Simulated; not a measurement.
# MgNi5Se6: a closer look at a trial structure, part 3 of 3

This session takes a relaxed cell of MgNi5Se6 and sets out to see whether it has a gap, which orbitals make up the states near it and how charge is shared, tighten the relaxation and compute its phonons.

DFT PBE, scalar-relativistic, plane waves, PAW.

### 7 Linear response at Γ

input.yaml

```yaml
crystal:
  lattice:
    - [3.8804381892, 0.0, 0.0]
    - [0.0, 3.8804381892, 0.0]
    - [0.0, 0.0, 16.171440194]
  atoms:
    - { symbol: Mg, position: [0.0, 0.0, 0.0] }
    - { symbol: Ni, position: [0.0, 0.0, 0.6579106439] }
    - { symbol: Ni, position: [0.5, 0.5, 0.8162384266] }
    - { symbol: Ni, position: [0.5, 0.5, 0.1837615734] }
    - { symbol: Ni, position: [0.0, 0.0, 0.3420893561] }
    - { symbol: Ni, position: [0.5, 0.5, 0.5] }
    - { symbol: Se, position: [0.5, 0.0, 0.896467693] }
    - { symbol: Se, position: [0.0, 0.5, 0.103532307] }
    - { symbol: Se, position: [0.5, 0.0, 0.2631406113] }
    - { symbol: Se, position: [0.0, 0.5, 0.4210057884] }
    - { symbol: Se, position: [0.5, 0.0, 0.5789942116] }
    - { symbol: Se, position: [0.0, 0.5, 0.7368593887] }
basis:
  ecutwfc: 420
kpoints:
  mp_grid: { grid: [10, 10, 4] }
hamiltonian:
  xc: pbe
scf:
  occupations: { method: fermi_dirac, width: 0.15 }
output:
  eigenvalues: true
phonons:
  method: dfpt
```

Launch:

```
dft run input.yaml --threads 4 --pin off --max-ram 8192MiB --backend cpu --events-out ev --progress --plain --runs-dir out
```

Log:

```text
Warning: RAYON_NUM_THREADS=4 ignored (pool sized by the plan → 4); use --threads N
band count auto-derived: 120 (N_el = 196.0; filled up to band 98; 118 by the electrons, moments and atoms)
zone centre: on kpoints.mp_grid the ground state, and the responses unless they are solved on pairs of k-points, stand on 108 of the mesh's 400 k-points, reduced under 4 symmetry operations, with k and −k counted as one. Each operation leaves every solved displacement unchanged or reverses it
Engine: dft, x86_64-unknown-linux-gnu
Pseudopotentials: kind: paw
Pseudopotential: Mg, paw, valence charge 10, recommended cutoff 420 eV (normal), Mg.paw
Pseudopotential: Ni, paw, valence charge 18, recommended cutoff 420 eV (normal), Ni.paw
Pseudopotential: Se, paw, valence charge 16, recommended cutoff 420 eV (normal), Se.paw
Functional definition: PBE
  parameter kappa = 0.804
  parameter beta = 0.06672455060314922
  exchange = pbe_x(kappa = kappa, mu = beta*pi^2/3)
  correlation = pbe_c(beta = beta)
Crystal: 12 atoms, lattice volume = 243.506 Å³
Basis set: ecut = 420 eV, 4807 PW (Γ), exchange–correlation on 54×54×240 points (8 copies of the dense FFT grid, shifted against one another)
Bands: 120, of which v1, the nominal top of the filled ones, is band 98 counted from 1 (97 counted from 0)
Symmetry: 8 space group operations
k-points: 108 of 400 (irreducible under 4 space group operations, time reversal used)
Non-local potential: Mg, projectors of the file, l = 0: 3, l = 1: 2, l = 2: 1
Non-local potential: Ni, projectors of the file, l = 0: 3, l = 1: 2, l = 2: 3, l = 3: 1
Non-local potential: Se, projectors of the file, l = 0: 2, l = 1: 2, l = 2: 3, l = 3: 1
PAW form: soft (Blöchl's): semilocal exchange-correlation on the pseudo side does not see the compensation charge
PAW one-centre angular grid: Mg, 110 points (default); XC on 64 Gauss nodes
PAW one-centre angular grid: Ni, 590 points (default); XC on 64 Gauss nodes
PAW one-centre angular grid: Se, 590 points (default); XC on 64 Gauss nodes
Initial density: superposition of atomic densities (neutral atoms: chi_scale 0, normalization atom), corrected by the library's trained network
Initial wavefunctions: pseudopotential atomic-orbital guess
Functional: x = pbe(κ = 0.804, μ = 0.2195149727645171), c = pbe(β = 0.06672455060314922)
SCF iter   1: F=—  HF=-63941.198461 eV  |F-HF|=—  |Δ(HF+E_count)|=         —  Δρ=1.08e-2  dr2=6.24e-1  ethr=1.77e-3  ⟨swp⟩=5.2  Hψ=44704  notcnv=0  defer=585
preconditioner: auto → LDOS  [metal: Δε(μ)=0.002 eV  Ē_g=8.907 eV  σ=0.150 eV  W_gap=0.00  n_scr=84 (ndim 8)  ℏωp=22.3 eV  f_vac=0.106  D(μ)=11.79/eV (n_scr^D=102)  β→1.0]
SCF iter   2: F=—  HF=-63941.177547 eV  |F-HF|=—  |Δ(HF+E_count)|=   2.09e-2  Δρ=2.36e-3  dr2=9.30e-3  ethr=3.18e-4  ⟨swp⟩=1.0  Hψ=14904  notcnv=0  defer=637
SCF iter   3: F=—  HF=-63941.180822 eV  |F-HF|=—  |Δ(HF+E_count)|=   3.27e-3  Δρ=2.01e-3  dr2=1.06e-2  ethr=4.75e-6  ⟨swp⟩=2.0  Hψ=22646  notcnv=0  defer=637
SCF iter   4: F=—  HF=-63941.180464 eV  |F-HF|=—  |Δ(HF+E_count)|=   3.57e-4  Δρ=1.62e-3  dr2=6.55e-3  ethr=4.75e-6  ⟨swp⟩=2.0  Hψ=15678  notcnv=0  defer=637
SCF iter   5: F=—  HF=-63941.180245 eV  |F-HF|=—  |Δ(HF+E_count)|=   2.19e-4  Δρ=7.28e-4  dr2=1.35e-3  ethr=3.34e-6  ⟨swp⟩=1.0  Hψ=11979  notcnv=0  defer=637
SCF iter   6: F=—  HF=-63941.180186 eV  |F-HF|=—  |Δ(HF+E_count)|=   5.98e-5  Δρ=2.17e-4  dr2=1.16e-4  ethr=6.87e-7  ⟨swp⟩=1.0  Hψ=11979  notcnv=0  defer=637
SCF iter   7: F=—  HF=-63941.180189 eV  |F-HF|=—  |Δ(HF+E_count)|=   3.40e-6  Δρ=3.57e-5  dr2=3.55e-6  ethr=5.91e-8  ⟨swp⟩=1.4  Hψ=12138  notcnv=0  defer=637
SCF iter   8: F=—  HF=-63941.179913 eV  |F-HF|=—  |Δ(HF+E_count)|=   2.76e-4  Δρ=7.24e-6  dr2=2.32e-7  ethr=1.81e-9  ⟨swp⟩=2.0  Hψ=13672  notcnv=0  defer=637
SCF iter   9: F=—  HF=-63941.179913 eV  |F-HF|=—  |Δ(HF+E_count)|=   1.91e-8  Δρ=7.97e-6  dr2=1.53e-7  ethr=1.18e-10  ⟨swp⟩=2.0  Hψ=15570  notcnv=0  defer=637
SCF iter  10: F=—  HF=-63941.179913 eV  |F-HF|=—  |Δ(HF+E_count)|=   8.35e-9  Δρ=2.15e-6  dr2=9.52e-9  ethr=7.80e-11  ⟨swp⟩=1.0  Hψ=11979  notcnv=0  defer=637
SCF iter  11: F=—  HF=-63941.179913 eV  |F-HF|=—  |Δ(HF+E_count)|=  2.62e-10  Δρ=4.55e-7  dr2=2.43e-10  ethr=4.86e-12  ⟨swp⟩=2.0  Hψ=14562  notcnv=0  defer=637
SCF iter  12: F=—  HF=-63941.179913 eV  |F-HF|=—  |Δ(HF+E_count)|=  2.18e-11  Δρ=1.69e-7  dr2=6.90e-11  ethr=1.00e-12  ⟨swp⟩=1.1  Hψ=12003  notcnv=0  defer=637
SCF iter  13: F=—  HF=-63941.179913 eV  |F-HF|=—  |Δ(HF+E_count)|=  1.46e-11  Δρ=9.11e-8  dr2=1.60e-11  ethr=1.00e-12  ⟨swp⟩=1.0  Hψ=11979  notcnv=0  defer=637
SCF iter  14: F=-63941.179913 eV  HF=-63941.179913 eV  |F-HF|=0.00e0  |Δ(HF+E_count)|=  7.28e-12  Δρ=3.43e-8  dr2=3.60e-12  ethr=1.00e-12  ⟨swp⟩=11.0  Hψ=69852  notcnv=0
SCF 1 converged in 14 iterations: F = -63941.179913 eV  dr2 = 3.60e-12
DFPT response loops at Γ: preconditioner auto → Kerker (q_TF=auto, 2.631 Å⁻¹) (partly filled bands, converged f_vac=0.103); β = 1.00, the filter's whole step (`scf.mixing.beta` (0.50) is not read by the response loops under this deck's `scf.mixing.preconditioner`; to damp them name `kerker` or `kerker_dos`, under which they read `scf.mixing.beta`, and type it under 1.00, their step now; both keys bind the ground state too); Broyden in place of MSR1
the run's response loops start from zero, take more passes and end by a threshold: the memory limit or budget leaves too little room for the subspace of the ground state's own states beside the solves, or none could be made (phonons.method)
```

Wall time 16 min (4 threads of Intel Xeon 6975P-C (Granite Rapids), shared host).

Time ran out before the run ended; nothing from it is used below.

### 8 What came out

The summary covers parts 1 to 3.

```
                 quantity                  value
                      gap           none (metal)
states at the Fermi level  11.58 per eV per cell
```

What this shows: Bands cross the Fermi level: a metal at this level of theory. Of the projected weight within 0.25 eV of the Fermi level, the largest part is Ni 3d (59 %) and Se 4p (38 %). 
